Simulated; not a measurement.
# InP: the cost of one run

Program: an electronic-structure code. Level of theory: DFT PBE, scalar-relativistic, plane waves, PAW. These are calculated values, not measurements.

The COD entry's cell or inner coordinates are ideal or old and differ from later refinements, so a difference from it is no clean test against experiment.

8 further runs of the same task are left out: 3 that didn't finish, 5 set aside as unsound or not needed. Runs told in other sessions of the task aren't counted.

### 1 The starting structure

The structure is cubic, space group F-43m (No. 216). The conventional cell has a = 5.960 Å, b = 5.960 Å, c = 5.960 Å, α = 90.00°, β = 90.00°, γ = 90.00°. In (site symmetry -43m) is surrounded by 4 P at 2.58 Å. P (site symmetry -43m) is surrounded by 4 In at 2.58 Å.

Coordinates:

```cif
data_structure
_symmetry_space_group_name_H-M 'F-43m'
_symmetry_Int_Tables_number 216
_cell_length_a 5.9601
_cell_length_b 5.9601
_cell_length_c 5.9601
_cell_angle_alpha 90.000
_cell_angle_beta 90.000
_cell_angle_gamma 90.000
_cell_volume 211.72
loop_
_atom_site_label
_atom_site_type_symbol
_atom_site_symmetry_multiplicity
_atom_site_Wyckoff_symbol
_atom_site_fract_x
_atom_site_fract_y
_atom_site_fract_z
_atom_site_occupancy
In1 In 4 a 0.00000 0.00000 0.00000 1
P1 P 4 c 0.25000 0.25000 0.25000 1
```

This cell was relaxed beforehand with the same method: volume 26.46 Å³/atom, gap on the mesh 0.44 eV.

### 2 Zero of energy

Reference values: F = -6354.0083 eV; pressure -0.02 GPa; largest force 0.000 eV/Å; gap on the mesh 0.44 eV. It was computed beforehand with the settings of the runs below.

### 3 The scan: an energy map of one atom

Atom 2 (P) is moved by p along (1.000, 0.000, 0.000) and q along (0.000, 1.000, 0.000) (Å), all else fixed; its images in the other cells move with it. Points alike by symmetry are run once.

### 4 At p = -0.300, q = -0.300

File input.yaml:

```yaml
crystal:
  lattice:
    - [0.0, 2.9800342037, 2.9800342037]
    - [2.9800342037, 0.0, 2.9800342037]
    - [2.9800342037, 2.9800342037, 0.0]
  atoms:
    - { symbol: In, position: [0.0, 0.0, 0.0] }
    - { symbol: P, position: [0.75, 0.75, 0.6493300145] }
basis:
  ecutwfc: 420
kpoints:
  mp_grid: { grid: [10, 10, 10] }
hamiltonian:
  xc: pbe
scf:
  occupations: { method: gaussian, width: 0.05 }
output:
  forces: true
  stress: true
  eigenvalues: true
```

On the command line:

```bash
$ dft run input.yaml --threads 2 --pin off --max-ram 5120MiB --backend cpu --events-out ev --progress --plain --runs-dir out
```

Q: Estimate wall time and peak memory on 2 threads of Intel Xeon at 2.70GHz, shared host.

About 8.9 s, with a peak of 0.54 GiB.
